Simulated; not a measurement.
**Sr2CuO3: magnetic states**

The task, for Sr2CuO3: compare magnetic states.

Program: an electronic-structure code. Level of theory: DFT LDA, scalar-relativistic, plane waves, PAW. These are calculated values, not measurements.

## (1) The structure to begin with

It takes space group Immm (No. 71, orthorhombic). The conventional cell has a = 3.499 Å, b = 3.914 Å, c = 12.709 Å, α = 90.00°, β = 90.00°, γ = 90.00°. Sr (site symmetry mm2) is surrounded by 7 O at 2.52 to 2.63 Å. Cu (site symmetry mmm) is surrounded by 4 O at 1.96 Å. O (site symmetry mm2) has 1 Cu at 1.96 Å and 5 Sr at 2.52 to 2.63 Å as nearest neighbours. O (site symmetry mmm) is surrounded by 2 Cu at 1.96 Å and 4 Sr at 2.57 Å.

As a file:

```cif
data_structure
_symmetry_space_group_name_H-M 'P 1'
_symmetry_Int_Tables_number 1
_cell_length_a 3.4990
_cell_length_b 7.8280
_cell_length_c 6.8753
_cell_angle_alpha 73.463
_cell_angle_beta 75.258
_cell_angle_gamma 90.000
_cell_volume 174.05
loop_
_atom_site_label
_atom_site_type_symbol
_atom_site_fract_x
_atom_site_fract_y
_atom_site_fract_z
_atom_site_occupancy
Sr1 Sr 0.35240 0.42620 0.29520 1
Sr2 Sr 0.35240 0.92620 0.29520 1
Sr3 Sr 0.64760 0.07380 0.70480 1
Sr4 Sr 0.64760 0.57380 0.70480 1
Cu1 Cu 0.00000 0.25000 0.00000 1
Cu2 Cu 0.00000 0.75000 0.00000 1
O1 O 0.15400 0.32700 0.69200 1
O2 O 0.15400 0.82700 0.69200 1
O3 O 0.84600 0.17300 0.30800 1
O4 O 0.84600 0.67300 0.30800 1
O5 O 0.00000 0.00000 0.00000 1
O6 O 0.00000 0.50000 0.00000 1
```

The structure rests on an entry of the Crystallography Open Database; cell or positions may have been set otherwise for this series.

## (2) Single point: Sr2CuO3, moments +−

File input.yaml:

```yaml
crystal:
  lattice:
    - [3.499, 0.0, 0.0]
    - [0.0, 7.828, 0.0]
    - [1.7495, 1.957, 6.3545]
  atoms:
    - { symbol: Sr, position: [0.3524, 0.4262, 0.2952] }
    - { symbol: Sr, position: [0.3524, 0.9262, 0.2952] }
    - { symbol: Sr, position: [0.6476, 0.0738, 0.7048] }
    - { symbol: Sr, position: [0.6476, 0.5738, 0.7048] }
    - { symbol: Cu, position: [0.0, 0.25, 0.0], spin: 1.0 }
    - { symbol: Cu, position: [0.0, 0.75, 0.0], spin: -1.0 }
    - { symbol: O, position: [0.154, 0.327, 0.692] }
    - { symbol: O, position: [0.154, 0.827, 0.692] }
    - { symbol: O, position: [0.846, 0.173, 0.308] }
    - { symbol: O, position: [0.846, 0.673, 0.308] }
    - { symbol: O, position: [0.0, 0.0, 0.0] }
    - { symbol: O, position: [0.0, 0.5, 0.0] }
magnetization:
  spin_polarized: true
scf:
  occupations: { method: gaussian, width: 0.02 }
output:
  forces: true
  stress: true
  eigenvalues: true
  populations: true
  write_density: true
  write_potential: true
  elf: true
  volumetric_format: npy
hamiltonian:
  xc: lda
kpoints:
  mp_grid: { grid: [8, 4, 4] }
```

Launch:

```sh
> dft run input.yaml --threads 4 --pin off --max-ram 8192MiB --backend cpu --events-out ev --progress --plain --runs-dir out
```

Standard output:

```text
Warning: crystal.symmetry: narrowed to the stabiliser of the k-point mesh — unitary ops 4 → 2; excluded 2 operations that carry a point of the 8×4×4 mesh (shift [0, 0, 0]) off the mesh (the run samples exactly the mesh kpoints.mp_grid names, as under crystal.symmetry.detect: false, and its converged state has the mesh's symmetry, not the crystal's; ε∞, the Born charges and the force constants of a linear response (`dielectric:` by the response, `phonons.method: dfpt`) are averaged over those of the crystal's operations that the state keeps within a tolerance, where `mesh_tensors`, `unaveraged_element` or `gamma_mean_max_change_ev_ang2` stands beside them; a row that `dielectric.field_direction` solves alone is averaged likewise, with nothing beside; a Γ-centred mesh of equal divisions is mapped onto itself by every operation and keeps the whole group, as does a half-shifted one under kpoints.further_shifts: images)
Warning: RAYON_NUM_THREADS=4 ignored (pool sized by the plan → 4); use --threads N
Engine: dft, x86_64-unknown-linux-gnu
Pseudopotentials: kind: paw
Pseudopotential: Sr, paw, valence charge 10, recommended cutoff 420 eV (normal), Sr.paw
Pseudopotential: Cu, paw, valence charge 19, recommended cutoff 420 eV (normal), Cu.paw
Pseudopotential: O, paw, valence charge 6, recommended cutoff 420 eV (normal), O.paw
Functional definition: SPW92
  exchange = slater_x
  correlation = pw_c
Crystal: 12 atoms, lattice volume = 174.051 Å³
Basis set: ecut = 420 eV, 3407 PW (Γ)
Bands: 70, of which v1, the nominal top of the filled ones, is band 57 counted from 1 (56 counted from 0)
Symmetry: 2 space group operations
k-points: 68 of 128
Non-local potential: Sr, projectors of the file, l = 0: 3, l = 1: 2, l = 2: 2
Non-local potential: Cu, projectors of the file, l = 0: 3, l = 1: 2, l = 2: 3, l = 3: 1
Non-local potential: O, projectors of the file, l = 0: 2, l = 1: 2, l = 2: 1
PAW form: soft (Blöchl's): semilocal exchange-correlation on the pseudo side does not see the compensation charge
PAW frozen core: Sr, regenerated for the run's functional, and the local potential with it (the file was generated under x = pbe(κ = 0.804, μ = 0.2195149727645171), c = pbe(β = 0.06672455060314922))
PAW frozen core: Cu, regenerated for the run's functional, and the local potential with it (the file was generated under x = pbe(κ = 0.804, μ = 0.2195149727645171), c = pbe(β = 0.06672455060314922))
PAW frozen core: O, regenerated for the run's functional, and the local potential with it (the file was generated under x = pbe(κ = 0.804, μ = 0.2195149727645171), c = pbe(β = 0.06672455060314922))
PAW one-centre angular grid: Sr, 110 points (default); XC on 64 Gauss nodes
PAW one-centre angular grid: Cu, 590 points (default); XC on 64 Gauss nodes
PAW one-centre angular grid: O, 110 points (default); XC on 64 Gauss nodes
Initial density: superposition of atomic densities (chi_scale 0.1, normalization cell, long waves kept (reshape's long-wave potential 0.08 eV rms))
Starting moments: Σ|m| = 2 μB on 2 of 12 sites
Initial wavefunctions: pseudopotential atomic-orbital guess
Functional: x = slater, c = lda
SCF iter   1: F=—  HF=-30238.729247 eV  |F-HF|=—  |Δ(HF+E_count)|=         —  Δρ=8.96e-2 (↑8.96e-2 ↓8.96e-2)  dr2=5.16e1  dr2_m=1.18e0  M=0.000 μB ∫|m|=1.031 μB  β_m=0.30  ethr=3.10e-3  ⟨swp⟩=8.4  Hψ=23186  notcnv=0  defer=44
preconditioner: auto → Kerker (q_TF=auto, 2.543 Å⁻¹)  [metal: Δε(μ)=0.016 eV  Ē_g=12.379 eV  σ=0.020 eV  W_gap=0.38  n_scr=50 (ndim 8)  ℏωp=26.7 eV  f_vac=0.000  D(μ)=2.11/eV (n_scr^D=8)]
spin=Collinear: Kerker preconditioning applied to the charge; magnetization (m = ρ↑ − ρ↓) channel mixes plain (no charge-response kernel on spin).
SCF iter   2: F=—  HF=-30234.567614 eV  |F-HF|=—  |Δ(HF+E_count)|=    4.16e0  Δρ=4.15e-2 (↑4.15e-2 ↓4.15e-2)  dr2=7.18e0  dr2_m=1.13e0  M=0.000 μB ∫|m|=0.904 μB  β_m=0.30  ethr=3.10e-3  ⟨swp⟩=3.5  Hψ=11050  notcnv=0  defer=404
preconditioner: auto → Resta (q_TF=auto, 2.543 Å⁻¹)  ε∞=5.3  [insulator: Δε(μ)=0.232 eV  Ē_g=12.897 eV  σ=0.020 eV  W_gap=1.00  n_scr=50 (ndim 8)  ℏωp=26.7 eV  f_vac=0.000  D(μ)=0.00/eV (n_scr^D=0)  ε∞_Penn≈5.3]
spin=Collinear: Resta preconditioning applied to the charge; magnetization (m = ρ↑ − ρ↓) channel mixes plain (no charge-response kernel on spin).
SCF iter   3: F=—  HF=-30232.821059 eV  |F-HF|=—  |Δ(HF+E_count)|=    1.75e0  Δρ=2.39e-2 (↑2.39e-2 ↓2.39e-2)  dr2=5.01e0  dr2_m=2.83e-1  M=0.000 μB ∫|m|=1.091 μB  β_m=0.30  ethr=3.10e-3  ⟨swp⟩=3.0  Hψ=10271  notcnv=0  defer=422
SCF iter   4: F=—  HF=-30231.903573 eV  |F-HF|=—  |Δ(HF+E_count)|=   9.17e-1  Δρ=1.54e-2 (↑1.54e-2 ↓1.54e-2)  dr2=1.47e0  dr2_m=2.36e-1  M=0.000 μB ∫|m|=1.011 μB  β_m=0.30  ethr=3.10e-3  ⟨swp⟩=3.1  Hψ=5720  notcnv=0  defer=429
SCF iter   5: F=—  HF=-30231.512438 eV  |F-HF|=—  |Δ(HF+E_count)|=   3.91e-1  Δρ=1.64e-2 (↑1.64e-2 ↓1.64e-2)  dr2=3.78e-1  dr2_m=2.86e-1  M=0.000 μB ∫|m|=0.868 μB  β_m=0.30  ethr=1.29e-3  ⟨swp⟩=3.8  Hψ=8961  notcnv=0  defer=462
SCF iter   6: F=—  HF=-30231.527851 eV  |F-HF|=—  |Δ(HF+E_count)|=   1.54e-2  Δρ=1.06e-2 (↑1.06e-2 ↓1.06e-2)  dr2=9.43e-2  dr2_m=1.46e-1  M=0.000 μB ∫|m|=0.859 μB  β_m=0.30  ethr=3.31e-4  ⟨swp⟩=2.2  Hψ=5391  notcnv=0  defer=463
SCF iter   7: F=—  HF=-30231.527466 eV  |F-HF|=—  |Δ(HF+E_count)|=   3.86e-4  Δρ=7.19e-3 (↑7.19e-3 ↓7.19e-3)  dr2=1.09e-2  dr2_m=8.06e-2  M=0.000 μB ∫|m|=0.844 μB  β_m=0.30  ethr=8.27e-5  ⟨swp⟩=2.4  Hψ=6886  notcnv=0  defer=464
SCF iter   8: F=—  HF=-30231.529248 eV  |F-HF|=—  |Δ(HF+E_count)|=   1.78e-3  Δρ=5.32e-3 (↑5.32e-3 ↓5.32e-3)  dr2=1.73e-3  dr2_m=4.48e-2  M=0.000 μB ∫|m|=0.833 μB  β_m=0.30  ethr=9.53e-6  ⟨swp⟩=2.0  Hψ=6366  notcnv=0  defer=464
SCF iter   9: F=—  HF=-30231.533787 eV  |F-HF|=—  |Δ(HF+E_count)|=   4.54e-3  Δρ=3.96e-3 (↑3.96e-3 ↓3.96e-3)  dr2=2.52e-3  dr2_m=2.41e-2  M=0.000 μB ∫|m|=0.826 μB  β_m=0.30  ethr=1.52e-6  ⟨swp⟩=2.0  Hψ=8444  notcnv=0  defer=464
Mixer restart at iter 9: flushing history
spin-set hold released at iteration 9 (site moments contracting): the magnetisation degrees of freedom join the quasi-Newton model from the next iteration; the mixer history was flushed
SCF iter  10: F=—  HF=-30231.534858 eV  |F-HF|=—  |Δ(HF+E_count)|=   1.07e-3  Δρ=3.11e-3 (↑3.11e-3 ↓3.11e-3)  dr2=2.34e-4  dr2_m=1.53e-2  M=0.000 μB ∫|m|=0.813 μB  β_m=0.65  ethr=1.52e-6  ⟨swp⟩=2.0  Hψ=6265  notcnv=0  defer=464
SCF iter  11: F=—  HF=-30231.541620 eV  |F-HF|=—  |Δ(HF+E_count)|=   6.76e-3  Δρ=2.18e-3 (↑2.18e-3 ↓2.18e-3)  dr2=2.08e-2  dr2_m=2.41e-5  M=0.000 μB ∫|m|=0.780 μB  β_m=0.47  ethr=2.05e-7  ⟨swp⟩=3.1  Hψ=10541  notcnv=0  defer=464
SCF iter  12: F=—  HF=-30231.536898 eV  |F-HF|=—  |Δ(HF+E_count)|=   4.72e-3  Δρ=4.04e-4 (↑4.04e-4 ↓4.04e-4)  dr2=4.94e-4  dr2_m=9.19e-5  M=0.000 μB ∫|m|=0.766 μB  β_m=0.68  ethr=2.05e-7  ⟨swp⟩=3.0  Hψ=10989  notcnv=0  defer=464
SCF iter  13: F=—  HF=-30231.536922 eV  |F-HF|=—  |Δ(HF+E_count)|=   2.44e-5  Δρ=1.94e-4 (↑1.94e-4 ↓1.94e-4)  dr2=1.17e-4  dr2_m=2.46e-5  M=0.000 μB ∫|m|=0.759 μB  β_m=0.78  ethr=2.05e-7  ⟨swp⟩=2.0  Hψ=6290  notcnv=0  defer=464
SCF iter  14: F=—  HF=-30231.536920 eV  |F-HF|=—  |Δ(HF+E_count)|=   2.33e-6  Δρ=6.91e-5 (↑6.91e-5 ↓6.91e-5)  dr2=2.28e-5  dr2_m=1.22e-6  M=0.000 μB ∫|m|=0.755 μB  β_m=0.65  ethr=1.02e-7  ⟨swp⟩=2.0  Hψ=7354  notcnv=0  defer=464
SCF iter  15: F=—  HF=-30231.536916 eV  |F-HF|=—  |Δ(HF+E_count)|=   4.19e-6  Δρ=2.65e-5 (↑2.65e-5 ↓2.65e-5)  dr2=1.79e-6  dr2_m=4.23e-7  M=0.000 μB ∫|m|=0.754 μB  β_m=0.83  ethr=2.00e-8  ⟨swp⟩=2.0  Hψ=7355  notcnv=0  defer=464
SCF iter  16: F=—  HF=-30231.536917 eV  |F-HF|=—  |Δ(HF+E_count)|=   6.52e-7  Δρ=1.39e-5 (↑1.39e-5 ↓1.39e-5)  dr2=8.56e-7  dr2_m=4.78e-8  M=0.000 μB ∫|m|=0.754 μB  β_m=0.67  ethr=1.57e-9  ⟨swp⟩=2.0  Hψ=7222  notcnv=0  defer=464
SCF iter  17: F=—  HF=-30231.536916 eV  |F-HF|=—  |Δ(HF+E_count)|=   2.32e-7  Δρ=3.17e-6 (↑3.17e-6 ↓3.17e-6)  dr2=1.80e-8  dr2_m=4.68e-9  M=0.000 μB ∫|m|=0.753 μB  β_m=0.77  ethr=8.77e-11  ⟨swp⟩=18.8  Hψ=43803  notcnv=0
SCF iter  18: F=-30231.536916 eV  HF=-30231.536916 eV  |F-HF|=6.88e-10  |Δ(HF+E_count)|=   3.29e-8  Δρ=9.63e-7 (↑9.63e-7 ↓9.63e-7)  dr2=1.97e-9  dr2_m=7.18e-10  M=0.000 μB ∫|m|=0.753 μB  ethr=1.58e-11  ⟨swp⟩=8.0  Hψ=27963  notcnv=0
SCF 1 converged in 18 iterations: F = -30231.536916 eV  dr2 = 1.97e-9
SCF converged after 18 iterations
Magnetization: 0.0000 μB (57.0000 up, 57.0000 down)
Absolute magnetization: 0.7457 μB (∫|ρ↑−ρ↓|, with the PAW one-centre terms)
Spin contamination: 0.2735 ħ² per cell (⟨S²⟩ above its minimum at these occupations)
Per-site moments (μB) at R_I (Å): [(0.0015660550928348527, 1.04010456), (-0.0015660550928348494, 1.04010456), (0.0015660550928346447, 1.04010456), (-0.0015660550928346395, 1.04010456), (0.21549056006436335, 0.8072625), (-0.21549056006436326, 0.8072624999999999), (0.03936333670006802, 0.807339225), (-0.03936333670006803, 0.807339225), (0.03936333670006794, 0.8073392249999999), (-0.03936333670006793, 0.8073392249999999), (7.125752208665939e-16, 0.8072624999999999), (-7.26696690923761e-16, 0.8072625)]
Free energy (F): -30231.536916 eV
Harris-Foulkes:  -30231.536916 eV  (|F-HF|=6.88e-10)
Internal energy: -30231.536916 eV  (E = F + TS)
E sigma→0 (E₀):  -30231.536916 eV
Fermi energy:    9.882407 eV
--- Per-component energies (eV) ---
  E_band       = -1174.888980
  E_kinetic    = 2626.593160
  E_local      = -16185.227634  (includes V_loc(G=0)·N_el)
  E_nonlocal   = 1907.800329
  E_hartree    = 6600.743940
  E_xc         = -1304.272563
  E_vxc        = -1443.927037  (∫ρ·V_xc dr)
  E_paw        = -14448.046919  (= ΣΔE_a)
  E_vpaw       = -1281.626499  (= ΣTr[D̂ρ^β])
  E_aug_tail   = 0.015463  (compensation charges beyond the density's cutoff)
  E_ewald      = -9431.800082
  E_core_change = 2.657391  (= ΣΔE_core)
  E_smearing   = -0.000000  (= −TS)
  E_closure    = 0.000000  (closes the sum)
  Σ components = -30231.536916   (vs F -30231.536916, Δ=0.00e0)
--- Forces (eV/Å), atoms counted from 1 ---
  atom   1  Sr     0.00005567     0.00094616    -0.17960012
  atom   2  Sr     0.00005567     0.00094616    -0.17960012
  atom   3  Sr    -0.00005567    -0.00094616     0.17960012
  atom   4  Sr    -0.00005567    -0.00094616     0.17960012
  atom   5  Cu     0.00000000     0.00000000     0.00000000
  atom   6  Cu     0.00000000     0.00000000     0.00000000
  atom   7  O      0.00000469     0.00221114     0.16832305
  atom   8  O      0.00000469     0.00221114     0.16832305
  atom   9  O     -0.00000469    -0.00221114    -0.16832305
  atom  10  O     -0.00000469    -0.00221114    -0.16832305
  atom  11  O      0.00000000     0.00000000     0.00000000
  atom  12  O     -0.00000000    -0.00000000    -0.00000000
  max |Σ_I F_I| component: 2.78e-17 eV/Å
--- Stress (GPa, compression-positive) ---
       -4.792511      -0.000079       0.000326
       -0.000079      -6.683499       0.001678
        0.000326       0.001678      -8.764545
  P = ⅓ Tr σ = -6.7469 GPa (-67.469 kbar)
--- Band table (eV; the first three rows and the last of 136) ---
  k-point 0 ↑: bands = ["-102.3692", "-102.0890", "-60.2991", "-60.2854", "-59.9598", "-59.9446", "-59.9383", "-59.8090", "-23.6986", "-23.6345", "-23.6149", "-23.5987", "-8.3048", "-8.2087", "-8.0767", "-7.7420", "-7.3494", "-7.1332", "-5.8036", "-5.6971", "-5.6258", "-5.5169", "-5.4324", "-5.4161", "-5.3843", "-5.3360", "-5.2113", "-5.1274", "-4.6949", "-4.5904", "3.2636", "4.6167", "4.9761", "5.1621", "5.4503", "5.7980", "5.9392", "6.2192", "6.3087", "6.3174", "6.5203", "6.5248", "6.6577", "6.7832", "6.9217", "6.9946", "7.2371", "7.8256", "7.8545", "8.0353", "8.2056", "8.2732", "8.3636", "8.3710", "8.5677", "8.5827", "8.6175", "10.5851", "11.4357", "12.8965", "13.5866", "14.2756", "14.5677", "14.8875", "15.0112", "15.3598", "15.3746", "15.8546", "16.2034", "16.4338"]
  k-point 1 ↑: bands = ["-102.3692", "-102.0890", "-60.2991", "-60.2854", "-59.9598", "-59.9446", "-59.9383", "-59.8090", "-23.6898", "-23.6345", "-23.6150", "-23.6078", "-8.3726", "-8.2577", "-7.9583", "-7.8158", "-7.3198", "-6.9726", "-5.8186", "-5.6845", "-5.6098", "-5.5557", "-5.5427", "-5.4324", "-5.3891", "-5.3843", "-5.2206", "-5.0470", "-4.6537", "-4.6304", "3.2682", "4.6709", "4.9071", "5.1228", "5.4681", "5.8003", "6.0957", "6.2144", "6.3039", "6.5002", "6.5073", "6.5151", "6.6120", "6.7051", "6.9444", "6.9946", "7.2397", "7.5101", "7.8365", "7.9391", "8.0551", "8.2818", "8.3972", "8.4961", "8.5894", "8.6081", "8.6472", "10.5444", "11.9220", "12.7281", "14.1217", "14.1987", "14.7122", "14.7762", "14.9030", "14.9095", "15.1458", "15.6455", "16.3407", "16.6432"]
  k-point 2 ↑: bands = ["-102.3692", "-102.0890", "-60.2991", "-60.2854", "-59.9598", "-59.9446", "-59.9383", "-59.8090", "-23.6783", "-23.6345", "-23.6196", "-23.6148", "-8.4330", "-8.2087", "-8.0760", "-7.7421", "-7.2511", "-6.8530", "-5.8317", "-5.7095", "-5.6971", "-5.5958", "-5.5615", "-5.4324", "-5.3843", "-5.3690", "-5.2112", "-5.0380", "-4.6950", "-4.5904", "3.2636", "4.6163", "4.9806", "5.1705", "5.4866", "5.7980", "6.2185", "6.2731", "6.2901", "6.3314", "6.5018", "6.5103", "6.6529", "6.7835", "6.9509", "6.9949", "7.2198", "7.2369", "7.8264", "7.8789", "7.9663", "8.2752", "8.3811", "8.5579", "8.5962", "8.6155", "8.6979", "10.5846", "12.0798", "13.6098", "13.6124", "14.2760", "14.5677", "14.6725", "14.8874", "14.9859", "15.0113", "15.3997", "16.2034", "16.6413"]
  k-point 67 ↓: bands = ["-102.3692", "-102.0890", "-60.2990", "-60.2853", "-59.9597", "-59.9446", "-59.9390", "-59.8098", "-23.5741", "-23.5741", "-23.5581", "-23.5581", "-8.4262", "-8.4117", "-7.6291", "-7.5863", "-7.1120", "-7.0726", "-5.9050", "-5.9032", "-5.7710", "-5.7700", "-5.7401", "-5.7396", "-5.5893", "-5.5858", "-5.2708", "-5.2482", "-5.1275", "-5.1135", "4.2654", "4.3182", "4.9347", "5.1220", "5.3929", "5.4428", "5.6147", "5.6866", "5.8825", "5.9694", "6.5248", "6.5365", "6.7456", "6.7679", "7.2306", "7.2724", "7.5955", "7.6865", "7.6885", "7.7581", "7.9069", "7.9584", "8.0439", "8.1247", "8.3630", "8.4450", "9.7940", "10.0897", "12.0012", "12.0167", "14.3809", "14.3912", "14.8538", "14.8602", "16.3753", "16.3981", "16.7657", "16.7736", "17.3442", "17.3444"]
--- Löwdin populations: 12 sites ---
  site symbol       q [e]    m [muB]
     0     Sr      8.3444     0.0015
     1     Sr      8.3444    -0.0015
     2     Sr      8.3444     0.0015
     3     Sr      8.3444    -0.0015
     4     Cu     18.1058     0.1866
     5     Cu     18.1058    -0.1866
     6      O      7.1783     0.0514
     7      O      7.1783    -0.0514
     8      O      7.1783     0.0514
     9      O      7.1783    -0.0514
    10      O      7.1073    -0.0000
    11      O      7.1073    -0.0000
  spilling = 0.013010 (of n_electrons = 114.000000)
```

Wall time 20 s (4 threads of Intel Xeon 6975P-C (Granite Rapids), shared host); peak memory 1.2 GiB.

By site:

```csv
atom,moment in the atom's sphere (μB),Löwdin electrons
Sr1,0.00,8.34
Sr2,0.00,8.34
Sr3,0.00,8.34
Sr4,0.00,8.34
Cu5,0.22,18.11
Cu6,-0.22,18.11
O7,0.04,7.18
O8,-0.04,7.18
O9,0.04,7.18
O10,-0.04,7.18
O11,0.00,7.11
O12,0.00,7.11
```

The Löwdin counts miss 1.48 of the 114 electrons, which the atomic orbitals do not span, so they are no charges.

Density in a lattice plane of the grid's cell (edges 7.83 and 6.88 Å, at 0.000 of the third edge), which holds Cu and O.

Ten even steps from '0' (0.05 e/Å³) to '9' (69.81 e/Å³):
```
000000210000000000210000
000000000000000000000000
000000000000000000000000
000000000000000000000000
000000000000000000000000
000000000000000000000000
000000000000000000000000
000000000000000000000000
000000000000000000000000
000000000000000000000000
000000000000000000000000
000000000000000000000000
000000000000000000000000
000000000000000000000000
000000000000000000000000
000000000000000000000000
000001200000000001200000
100003930000100003930000
```
Columns run along the first of these edges and rows up along the second, over one cell in 24 and 18 even steps from the bottom left corner. Atoms in the plane (fractional): Cu at (0.25, 0.00), Cu at (0.75, 0.00), O at (0.00, 0.00), O at (0.50, 0.00).

ELF in the same plane.

Values, 10 rows by 12 columns:
```
0.83 0.72 0.12 0.19 0.16 0.27 0.83 0.72 0.12 0.19 0.16 0.27
0.06 0.07 0.11 0.63 0.68 0.19 0.06 0.07 0.11 0.63 0.68 0.19
0.07 0.22 0.09 0.79 0.82 0.67 0.07 0.22 0.09 0.79 0.82 0.67
0.07 0.26 0.10 0.31 0.72 0.59 0.07 0.26 0.10 0.31 0.72 0.59
0.03 0.06 0.06 0.03 0.06 0.06 0.03 0.06 0.06 0.03 0.06 0.06
0.07 0.59 0.72 0.31 0.10 0.26 0.07 0.59 0.72 0.31 0.10 0.26
0.07 0.67 0.82 0.79 0.09 0.22 0.07 0.67 0.82 0.79 0.09 0.22
0.06 0.19 0.68 0.63 0.11 0.07 0.06 0.19 0.68 0.63 0.11 0.07
0.83 0.27 0.16 0.19 0.12 0.72 0.83 0.27 0.16 0.19 0.12 0.72
0.21 0.71 0.20 0.93 0.20 0.71 0.21 0.71 0.20 0.93 0.20 0.71
```
Columns run along the first of these edges and rows up along the second, over one cell in 12 and 10 even steps from the bottom left corner. Atoms in the plane (fractional): Cu at (0.25, 0.00), Cu at (0.75, 0.00), O at (0.00, 0.00), O at (0.50, 0.00).

Both are smooth fields of the valence electrons: close to the nuclei they are not physical.

Spin density (up less down) in a lattice plane of the grid's cell (edges 7.83 and 6.88 Å, at 0.000 of the third edge), which holds Cu and O.

Values in e/Å³, 10 rows by 12 columns:
```
-0.01  0.00  0.00  0.07  0.00  0.00  0.01  0.00  0.00 -0.07  0.00  0.00
 0.00  0.00  0.00  0.00  0.01  0.00  0.00  0.00  0.00  0.00 -0.01  0.00
 0.00  0.00  0.00  0.00  0.01  0.00  0.00  0.00  0.00  0.00 -0.01  0.00
 0.00  0.00  0.00  0.00  0.00  0.00  0.00  0.00  0.00  0.00  0.00  0.00
 0.00  0.00  0.00  0.00  0.00  0.00  0.00  0.00  0.00  0.00  0.00  0.00
 0.00  0.00  0.00  0.00  0.00  0.00  0.00  0.00  0.00  0.00  0.00  0.00
 0.00  0.00  0.01  0.00  0.00  0.00  0.00  0.00 -0.01  0.00  0.00  0.00
 0.00  0.00  0.01  0.00  0.00  0.00  0.00  0.00 -0.01  0.00  0.00  0.00
 0.01  0.00  0.00  0.07  0.00  0.00 -0.01  0.00  0.00 -0.07  0.00  0.00
 0.00  0.00  0.14  1.02  0.14  0.00  0.00  0.00 -0.14 -1.02 -0.14  0.00
```
Columns run along the first of these edges and rows up along the second, over one cell in 12 and 10 even steps from the bottom left corner. Atoms in the plane (fractional): Cu at (0.25, 0.00), Cu at (0.75, 0.00), O at (0.00, 0.00), O at (0.50, 0.00).

Maxima of ELF outside the ion cores: 0.86 in the shell around O, 0.6 Å from O; 0.86 beside O, off the lines to its neighbours, 0.6 Å from O.

[end of part 1 of 2]
